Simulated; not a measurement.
# Hf: which structure is lowest

Aim: relax 3 candidate structures of Hf by the same steps and rank them by energy.

Method: DFT r2SCAN, scalar-relativistic, plane waves, PAW.

## 1. The starting structure

Symmetry: Fm-3m, No. 225, cubic system. Conventional cell: a = 4.471 Å, b = 4.471 Å, c = 4.471 Å, α = 90.00°, β = 90.00°, γ = 90.00°. Hf (site symmetry m-3m) is surrounded by 12 Hf at 3.16 Å.

As a file:

```xyz
1
Lattice="0.0000 2.2353 2.2353 2.2353 0.0000 2.2353 2.2353 2.2353 0.0000" Properties=species:S:1:pos:R:3 pbc="T T T"
Hf    0.0000    0.0000    0.0000
```

This is candidate A: structure listed in a database for this formula (Fm-3m, No. 225).

## 2. Probe: one point at the start (candidate A)

The input, input.yaml:

```yaml
crystal:
  lattice:
    - [0.0, 2.235267357, 2.235267357]
    - [2.235267357, 0.0, 2.235267357]
    - [2.235267357, 2.235267357, 0.0]
  atoms:
    - { symbol: Hf, position: [0.0, 0.0, 0.0] }
basis:
  ecutwfc: 500
kpoints:
  mp_grid: { grid: [8, 8, 8] }
hamiltonian:
  xc: r2scan
scf:
  occupations: { method: gaussian, width: 0.1 }
  lower_state_search: "off"
output:
  forces: true
  stress: true
  eigenvalues: true
```

The program printed, shortened:

```text
Warning: RAYON_NUM_THREADS=1 ignored (pool sized by the plan → 1); use --threads N
[...]
Pseudopotentials: kind: paw
Pseudopotential: Hf, paw, valence charge 26, recommended cutoff 500 eV (meta_gga), Hf.paw
Functional definition: r2SCAN
[...]
Crystal: 1 atoms, lattice volume = 22.337 Å³
Basis set: ecut = 500 eV, 537 PW (Γ), exchange–correlation on 96×96×96 points (64 copies of the dense FFT grid, shifted against one another)
Bands: 17, of which v1, the nominal top of the filled ones, is band 13 counted from 1 (12 counted from 0)
Symmetry: 48 space group operations
Space group: Fm-3m (ITA 225), of the structure as read, at distance tolerance 2.8e-5 Å
k-points: 29 of 512
[...]
SCF converged after 6 iterations
Free energy (F): -15732.971658 eV
[...]
E sigma→0 (E₀):  -15732.968456 eV
Entropy (-TS):   -0.006405 eV (-6.405 meV/atom)
Fermi energy:    19.720145 eV
[...]
--- Forces (eV/Å), atoms counted from 1 ---
  atom   1  Hf     0.00000000     0.00000000     0.00000000
[...]
--- Stress (GPa, compression-positive) ---
        0.714259      -0.000000       0.000000
       -0.000000       0.714259      -0.000000
        0.000000       0.000000       0.714259
  P = ⅓ Tr σ = 0.7143 GPa (7.143 kbar)
--- Band table (eV; the first three rows and the last of 29) ---
  k-point 0: bands = ["-43.8201", "-11.4187", "-11.4187", "-11.4187", "7.7496", "7.7786", "7.7786", "7.7786", "7.8544", "7.8544", "7.8544", "12.0930", "21.2206", "21.2206", "21.2206", "24.2330", "24.2330"]
[...]
```

Wall time 1.4 s (1 thread of an x86-64 CPU, shared host); peak memory 0.39 GiB.

Read-out: pressure 0.7 GPa, largest force 0.00 eV/Å, gap on this mesh none (metal). The gap decides the next run's mesh: 16×16×16 points.

## 3. Relaxing cell and atoms (candidate A)

input.yaml, as its differences from that of step 2:

```diff
@@ -10,3 +10,3 @@
 kpoints:
-  mp_grid: { grid: [8, 8, 8] }
+  mp_grid: { grid: [16, 16, 16] }
 hamiltonian:
@@ -15,3 +15,2 @@
   occupations: { method: gaussian, width: 0.1 }
-  lower_state_search: "off"
 output:
@@ -20 +19,6 @@
   eigenvalues: true
+relax:
+  adjacent_minimum: "off"
+  f_tol: 0.01
+  max_steps: 80
+  cell: { stress_tol: 0.05 }
```

The program printed:

```text
Warning: RAYON_NUM_THREADS=1 ignored (pool sized by the plan → 1); use --threads N
Engine: dft, x86_64-unknown-linux-gnu
[... 3 set-up lines as earlier in the session ...]
  parameter k0 = 0.174
  parameter k1 = 0.065
  parameter a1 = 4.9479
  exchange = r2scan_x(k0 = k0, k1 = k1, a1 = a1)
  correlation = r2scan_c
Crystal: 1 atoms, lattice volume = 22.337 Å³
Basis set: ecut = 500 eV, 537 PW (Γ), exchange–correlation on 96×96×96 points (64 copies of the dense FFT grid, shifted against one another)
Bands: 17, of which v1, the nominal top of the filled ones, is band 13 counted from 1 (12 counted from 0)
[... 2 set-up lines as earlier in the session ...]
k-points: 145 of 4096
Non-local potential: Hf, projectors of the file, l = 0: 3, l = 1: 2, l = 2: 2, l = 3: 3
PAW form: soft (Blöchl's): semilocal exchange-correlation on the pseudo side does not see the compensation charge
PAW frozen core: Hf, regenerated for the run's functional (the file was generated under x = pbe(κ = 0.804, μ = 0.2195149727645171), c = pbe(β = 0.06672455060314922))
PAW one-centre angular grid: Hf, 974 points (default); XC on 160 Gauss nodes
Initial density: superposition of atomic densities (neutral atoms: chi_scale 0, normalization atom), corrected by the library's trained network
Initial wavefunctions: pseudopotential atomic-orbital guess
Functional: x = r2scan, c = r2scan; τ floored in thin density (d = 2e-4 eV/Å³)
SCF iter   1: F=—  HF=-15732.972880 eV  |F-HF|=—  |Δ(HF+E_count)|=         —  Δρ=8.61e-3  dr2=8.57e-3  dr2_τ=1.74e-2  ethr=1.77e-3  ⟨swp⟩=4.2  Hψ=10183  notcnv=0
preconditioner: auto → none  [metal: Δε(μ)=0.008 eV  Ē_g=19.430 eV  σ=0.100 eV  W_gap=0.05  n_scr=8 (ndim 8)  ℏωp=38.5 eV  f_vac=0.000  D(μ)=1.68/eV (n_scr^D=14)  sad-step TF]
SCF iter   2: F=—  HF=-15732.978656 eV  |F-HF|=—  |Δ(HF+E_count)|=   5.78e-3  Δρ=3.52e-3  dr2=1.74e-3  dr2_τ=8.39e-4  ethr=3.30e-5  ⟨swp⟩=2.3  Hψ=6330  notcnv=0  defer=10
SCF iter   3: F=—  HF=-15732.978654 eV  |F-HF|=—  |Δ(HF+E_count)|=   2.25e-6  Δρ=2.45e-3  dr2=6.79e-4  dr2_τ=1.12e-4  ethr=6.68e-6  ⟨swp⟩=2.0  Hψ=4087  notcnv=0  defer=11
SCF iter   4: F=—  HF=-15732.979091 eV  |F-HF|=—  |Δ(HF+E_count)|=   4.37e-4  Δρ=7.42e-5  dr2=1.09e-6  dr2_τ=1.49e-6  ethr=2.61e-6  ⟨swp⟩=2.0  Hψ=4319  notcnv=0  defer=11
SCF iter   5: F=—  HF=-15732.979092 eV  |F-HF|=—  |Δ(HF+E_count)|=   1.80e-6  Δρ=2.25e-5  dr2=5.84e-8  dr2_τ=3.23e-8  ethr=4.19e-9  ⟨swp⟩=2.0  Hψ=4351  notcnv=0  defer=11
SCF iter   6: F=-15732.979092 eV  HF=-15732.979092 eV  |F-HF|=9.42e-9  |Δ(HF+E_count)|=   5.69e-8  Δρ=8.78e-6  dr2=6.28e-9  dr2_τ=2.39e-9  ethr=2.25e-10  ⟨swp⟩=2.9  Hψ=9802  notcnv=0
SCF 1 converged in 6 iterations: F = -15732.979092 eV  dr2 = 6.28e-9
relax step   1: F+E_penalty+E_count = -15732.97909237 eV  Δ(F+E_penalty+E_count) = +0.000e0 eV  max|allowed force component| = 0.000e0 eV/Å  Δτ_max = 0.0000 Å  P = +0.606 GPa  Ω = 22.337 Å³  (6 SCF iters, dr2 threshold 1.00e-7 eV, accepted)
Crystal: 1 atoms, lattice volume = 22.616 Å³
Initial density: handed on by an earlier stage of this run
Initial wavefunctions: those handed on with the density
iter 1 solved again at ethr=1.96e-7 eV; its pass at ethr=3.10e-3 eV (dr2=5.10e-5 eV) is discarded
SCF iter   1: F=—  HF=-15732.975589 eV  |F-HF|=—  |Δ(HF+E_count)|=         —  Δρ=6.02e-4  dr2=4.27e-5  dr2_τ=2.51e-3  ethr=1.96e-7  ⟨swp⟩=2.3  Hψ=13183  notcnv=0
preconditioner: auto → none  [metal: Δε(μ)=0.013 eV  Ē_g=19.183 eV  σ=0.100 eV  W_gap=0.07  n_scr=8 (ndim 8)  ℏωp=38.3 eV  f_vac=0.000  D(μ)=1.56/eV (n_scr^D=14)]
SCF iter   2: F=—  HF=-15732.978997 eV  |F-HF|=—  |Δ(HF+E_count)|=   3.41e-3  Δρ=1.79e-4  dr2=3.61e-6  dr2_τ=3.44e-6  ethr=1.64e-7  ⟨swp⟩=2.9  Hψ=4528  notcnv=0
SCF iter   3: F=—  HF=-15732.979002 eV  |F-HF|=—  |Δ(HF+E_count)|=   5.95e-6  Δρ=9.50e-5  dr2=1.08e-6  dr2_τ=1.10e-7  ethr=1.39e-8  ⟨swp⟩=2.1  Hψ=2982  notcnv=0
SCF iter   4: F=-15732.979004 eV  HF=-15732.979004 eV  |F-HF|=4.66e-8  |Δ(HF+E_count)|=   1.40e-6  Δρ=9.69e-6  dr2=2.32e-8  dr2_τ=3.02e-9  ethr=3.85e-10  ⟨swp⟩=3.2  Hψ=11241  notcnv=0
SCF 2 converged in 4 iterations: F = -15732.979004 eV  dr2 = 2.32e-8
relax step   2: F+E_penalty+E_count = -15732.97900383 eV  Δ(F+E_penalty+E_count) = +8.853e-5 eV  max|allowed force component| = 0.000e0 eV/Å  Δτ_max = 0.0000 Å  P = -0.665 GPa  Ω = 22.616 Å³  energy of the carried Pulay correction = -2.990e-5 eV  (4 SCF iters, dr2 threshold 1.00e-7 eV, rejected (line search))
Crystal: 1 atoms, lattice volume = 22.469 Å³
iter 1 solved again at ethr=5.33e-8 eV; its pass at ethr=3.10e-3 eV (dr2=1.39e-5 eV) is discarded
SCF iter   1: F=—  HF=-15732.978383 eV  |F-HF|=—  |Δ(HF+E_count)|=         —  Δρ=3.17e-4  dr2=1.24e-5  dr2_τ=6.86e-4  ethr=5.33e-8  ⟨swp⟩=2.0  Hψ=12875  notcnv=0
preconditioner: auto → none  [metal: Δε(μ)=0.006 eV  Ē_g=19.180 eV  σ=0.100 eV  W_gap=0.03  n_scr=8 (ndim 8)  ℏωp=38.4 eV  f_vac=0.000  D(μ)=1.61/eV (n_scr^D=14)]
SCF iter   2: F=—  HF=-15732.979328 eV  |F-HF|=—  |Δ(HF+E_count)|=   9.46e-4  Δρ=9.45e-5  dr2=9.25e-7  dr2_τ=1.01e-6  ethr=4.76e-8  ⟨swp⟩=2.9  Hψ=4532  notcnv=0
SCF iter   3: F=—  HF=-15732.979326 eV  |F-HF|=—  |Δ(HF+E_count)|=   1.73e-6  Δρ=5.07e-5  dr2=3.09e-7  dr2_τ=3.41e-8  ethr=3.56e-9  ⟨swp⟩=2.0  Hψ=4346  notcnv=0
SCF iter   4: F=—  HF=-15732.979327 eV  |F-HF|=—  |Δ(HF+E_count)|=   4.23e-7  Δρ=1.41e-5  dr2=4.41e-8  dr2_τ=1.13e-8  ethr=1.19e-9  ⟨swp⟩=2.3  Hψ=3952  notcnv=0
SCF iter   5: F=—  HF=-15732.979327 eV  |F-HF|=—  |Δ(HF+E_count)|=   6.55e-8  Δρ=4.05e-6  dr2=2.04e-9  dr2_τ=1.64e-10  ethr=1.70e-10  ⟨swp⟩=2.0  Hψ=4351  notcnv=0
SCF iter   6: F=—  HF=-15732.979327 eV  |F-HF|=—  |Δ(HF+E_count)|=  5.86e-10  Δρ=1.40e-6  dr2=2.43e-10  dr2_τ=4.28e-11  ethr=7.86e-12  ⟨swp⟩=2.1  Hψ=4141  notcnv=0
SCF iter   7: F=—  HF=-15732.979327 eV  |F-HF|=—  |Δ(HF+E_count)|=  2.76e-10  Δρ=4.63e-7  dr2=2.14e-11  dr2_τ=2.09e-12  ethr=1.00e-12  ⟨swp⟩=2.0  Hψ=2924  notcnv=0
SCF iter   8: F=-15732.979327 eV  HF=-15732.979327 eV  |F-HF|=7.28e-12  |Δ(HF+E_count)|=  1.64e-11  Δρ=1.77e-7  dr2=4.11e-12  dr2_τ=4.61e-13  ethr=1.00e-12  ⟨swp⟩=5.0  Hψ=10216  notcnv=0
SCF 3 converged in 8 iterations: F = -15732.979327 eV  dr2 = 4.11e-12
relax step   3: F+E_penalty+E_count = -15732.97932685 eV  Δ(F+E_penalty+E_count) = -2.345e-4 eV  max|allowed force component| = 0.000e0 eV/Å  Δτ_max = 0.0000 Å  P = -0.002 GPa  Ω = 22.469 Å³  energy of the carried Pulay correction = -1.421e-5 eV  (8 SCF iters, accepted)
Initial wavefunctions: pseudopotential atomic-orbital guess (no wavefunctions were taken with the density)
iter 1 solved again at ethr=4.93e-9 eV; its pass at ethr=3.10e-3 eV (dr2=1.28e-6 eV) is discarded
SCF iter   1: F=—  HF=-15732.979341 eV  |F-HF|=—  |Δ(HF+E_count)|=         —  Δρ=5.11e-6  dr2=6.28e-10  dr2_τ=7.72e-9  ethr=4.93e-9  ⟨swp⟩=3.0  Hψ=17926  notcnv=0
preconditioner: auto → none  [metal: Δε(μ)=0.002 eV  Ē_g=19.185 eV  σ=0.100 eV  W_gap=0.01  n_scr=8 (ndim 8)  ℏωp=38.4 eV  f_vac=0.000  D(μ)=1.60/eV (n_scr^D=14)]
SCF iter   2: F=—  HF=-15732.979341 eV  |F-HF|=—  |Δ(HF+E_count)|=   1.06e-9  Δρ=2.51e-6  dr2=1.52e-10  dr2_τ=2.65e-10  ethr=2.41e-12  ⟨swp⟩=2.2  Hψ=4408  notcnv=0
SCF iter   3: F=-15732.979341 eV  HF=-15732.979341 eV  |F-HF|=3.64e-12  |Δ(HF+E_count)|=  3.13e-10  Δρ=1.58e-7  dr2=1.92e-12  dr2_τ=2.06e-12  ethr=1.00e-12  ⟨swp⟩=4.0  Hψ=12539  notcnv=0
SCF 4 converged in 3 iterations: F = -15732.979341 eV  dr2 = 1.92e-12
relax step   4: F+E_penalty+E_count = -15732.97934102 eV  Δ(F+E_penalty+E_count) = -1.417e-5 eV  max|allowed force component| = 0.000e0 eV/Å  Δτ_max = 0.0000 Å  P = -0.002 GPa  Ω = 22.469 Å³  stress off target by 1.77e-3 GPa  SCF on the basis re-selected at this cell (its energy is not comparable with the rows above)  (3 SCF iters)
basis re-selected at this cell: Δ(F+E_penalty+E_count) = -1.417e-5 eV, ΔP = +0.001 GPa vs the last step (what re-selecting the basis moved, of the pressure what is left beyond the Pulay correction that the steps carried, after the strain that the cell walked since its last selection, with what the two solves' SCF thresholds leave and, on support functions, any second-order correction that the steps lacked; it is no measure of the basis error at this ecutwfc). This SCF's stress stands 1.77e-3 GPa from its target on what of the cell is left free (relax.cell.stress_tol is 5.00e-2 GPa) and its largest allowed force component is 0.00e0 eV/Å (relax.f_tol is 1.00e-2 eV/Å): within both
SCF converged after 3 iterations
Free energy (F): -15732.979341 eV
Harris-Foulkes:  -15732.979341 eV  (|F-HF|=3.64e-12)
Internal energy: -15732.971331 eV  (E = F + TS)
E sigma→0 (E₀):  -15732.975336 eV
Entropy (-TS):   -0.008010 eV (-8.010 meV/atom)
Fermi energy:    19.521626 eV
--- Per-component energies (eV) ---
  E_band       = 17.757114
  E_kinetic    = 424.295427
  E_local      = -5083.618842  (includes V_loc(G=0)·N_el)
  E_nonlocal   = -1248.785433
  E_hartree    = 2391.904937
  E_xc         = -283.222833
  E_vxc        = -293.146012  (∫ρ·V_xc dr)
  E_paw        = -6952.144838  (= ΣΔE_a)
  E_vpaw       = 1420.710388  (= ΣTr[D̂ρ^β])
  E_aug_tail   = -0.000001  (compensation charges beyond the density's cutoff)
  E_vtau       = 14.491754  (kinetic-family band-sum trace: ∫τ·v_τ [+ j·A + Jᵃ·Aᵃ] dr)
  E_ewald      = -4981.721270
  E_core_change = 0.321522  (= ΣΔE_core)
  E_smearing   = -0.008010  (= −TS)
  E_closure    = -0.000000  (closes the sum)
  Σ components = -15732.979341   (vs F -15732.979341, Δ=0.00e0)
--- Forces (eV/Å), atoms counted from 1 ---
  atom   1  Hf     0.00000000    -0.00000000     0.00000000
  max |Σ_I F_I| component: 1.38e-30 eV/Å
--- Stress (GPa, compression-positive) ---
       -0.001772      -0.000000      -0.000000
       -0.000000      -0.001772      -0.000000
       -0.000000      -0.000000      -0.001772
  P = ⅓ Tr σ = -0.0018 GPa (-0.018 kbar)
--- Band table (eV; the first three rows and the last of 145) ---
  k-point 0: bands = ["-43.9584", "-11.5627", "-11.5627", "-11.5627", "7.6104", "7.6386", "7.6386", "7.6386", "7.7131", "7.7131", "7.7131", "11.9836", "21.0933", "21.0933", "21.0933", "24.0822", "24.0822"]
  k-point 1: bands = ["-43.9559", "-11.5966", "-11.5669", "-11.5669", "7.6125", "7.6380", "7.6402", "7.6402", "7.7103", "7.7103", "7.7133", "12.1253", "20.9414", "21.1620", "21.1620", "24.0058", "24.0058"]
  k-point 2: bands = ["-43.9487", "-11.6922", "-11.5790", "-11.5790", "7.6180", "7.6372", "7.6446", "7.6446", "7.7026", "7.7026", "7.7136", "12.5356", "20.5559", "21.3341", "21.3341", "23.8438", "23.8438"]
  k-point 144: bands = ["-43.8700", "-12.1085", "-12.1085", "-11.8729", "7.6492", "7.6492", "7.6530", "7.6710", "7.6710", "7.6741", "7.6954", "17.6881", "19.0862", "19.0862", "22.3216", "26.7428", "29.2203"]
--- Relaxed structure (3 steps of the walk, 2 accepted, 1 SCFs on fresh bases) ---
  F+E_penalty+E_count = -15732.97934102 eV   max|allowed force component| = 0.000e0 eV/Å   (the final SCF, on the basis selected at the relaxed cell)
  cell:  # Å, volume = 22.4691 Å³
    - [0.0, 2.2396768187945386, 2.2396768187945386]
    - [2.2396768187945386, -3.566760423026913e-34, 2.2396768187945386]
    - [2.2396768187945386, 2.2396768187945386, -1.019074406579118e-34]
  atoms:
    - { symbol: Hf, position: [0.0, 0.0, 0.0] }
```

Wall time 16 s (1 thread of an x86-64 CPU, shared host); peak memory 0.48 GiB.

Step by step:

| step | energy from step 1 (eV/cell) | largest force component (eV/Å) | pressure (GPa) | volume (Å³) |
| --- | --- | --- | --- | --- |
| 1 | 0.0000 | 0.0000 | 0.61 | 22.34 |
| 2 | 0.0001 | 0.0000 | -0.66 | 22.62 |
| 3 | -0.0002 | 0.0000 | 0.00 | 22.47 |
| 4 | -0.0002 | 0.0000 | 0.00 | 22.47 |

Step 1 is the start. Step 4 repeats the geometry before it on a plane-wave basis chosen anew for that cell, so its energy need not be comparable with the rows above.

Lengths and angles in the start's conventional setting:

|  | before | after | change |
| --- | --- | --- | --- |
| a (Å) | 4.471 | 4.479 | +0.2 % |
| b (Å) | 4.471 | 4.479 | +0.2 % |
| c (Å) | 4.471 | 4.479 | +0.2 % |
| volume (Å³/atom) | 22.34 | 22.47 | +0.6 % |
| shortest distance (Å) | 3.161 | 3.167 | +0.2 % |
| space group (0.01 Å) | Fm-3m | Fm-3m | same |

The run keeps the 48 symmetry operations of the start, so it could not have lowered the symmetry.

## 4. Candidate B: structure listed in a database for this formula (Im-3m, No. 229)

It takes space group Im-3m (No. 229, cubic). Conventional cell: a = 3.535 Å, b = 3.535 Å, c = 3.535 Å, α = 90.00°, β = 90.00°, γ = 90.00°. Hf (site symmetry m-3m) has 8 Hf at 3.06 Å as nearest neighbours.

```
CELL_PARAMETERS angstrom
-1.76749 1.76749 1.76749
1.76749 -1.76749 1.76749
1.76749 1.76749 -1.76749
ATOMIC_POSITIONS crystal
Hf 0.00000 0.00000 0.00000
```

## 5. Quick check of gap, pressure and forces (candidate B)

The input, input.yaml:

```yaml
crystal:
  lattice:
    - [-1.7674920948, 1.7674920948, 1.7674920948]
    - [1.7674920948, -1.7674920948, 1.7674920948]
    - [1.7674920948, 1.7674920948, -1.7674920948]
  atoms:
    - { symbol: Hf, position: [0.0, 0.0, 0.0] }
basis:
  ecutwfc: 500
kpoints:
  mp_grid: { grid: [8, 8, 8] }
hamiltonian:
  xc: r2scan
scf:
  occupations: { method: gaussian, width: 0.1 }
  lower_state_search: "off"
output:
  forces: true
  stress: true
  eigenvalues: true
```

The program printed, shortened:

```text
[...]
SCF converged after 7 iterations
Free energy (F): -15732.865545 eV
[...]
E sigma→0 (E₀):  -15732.861437 eV
Entropy (-TS):   -0.008217 eV (-8.217 meV/atom)
Fermi energy:    19.736701 eV
[...]
--- Forces (eV/Å), atoms counted from 1 ---
  atom   1  Hf     0.00000000    -0.00000000    -0.00000000
[...]
--- Stress (GPa, compression-positive) ---
       -0.380597       0.000000      -0.000000
        0.000000      -0.380597      -0.000000
       -0.000000       0.000000      -0.380597
  P = ⅓ Tr σ = -0.3806 GPa (-3.806 kbar)
--- Band table (eV; the first three rows and the last of 29) ---
  k-point 0: bands = ["-43.5358", "-11.1272", "-11.1272", "-11.1272", "8.0394", "8.0394", "8.0394", "8.1216", "8.1216", "8.1216", "8.1495", "12.3208", "21.5052", "21.5052", "21.5052", "24.3622", "24.3622"]
[...]
```

Run time: 1.5 s. Hardware: 1 thread of an x86-64 CPU, shared host; peak memory 0.4 GiB.

Read-out: pressure -0.4 GPa, largest force 0.00 eV/Å, gap on this mesh none (metal). The gap decides the next run's mesh: 16×16×16 points.

(Continued in part 2 of 3.)
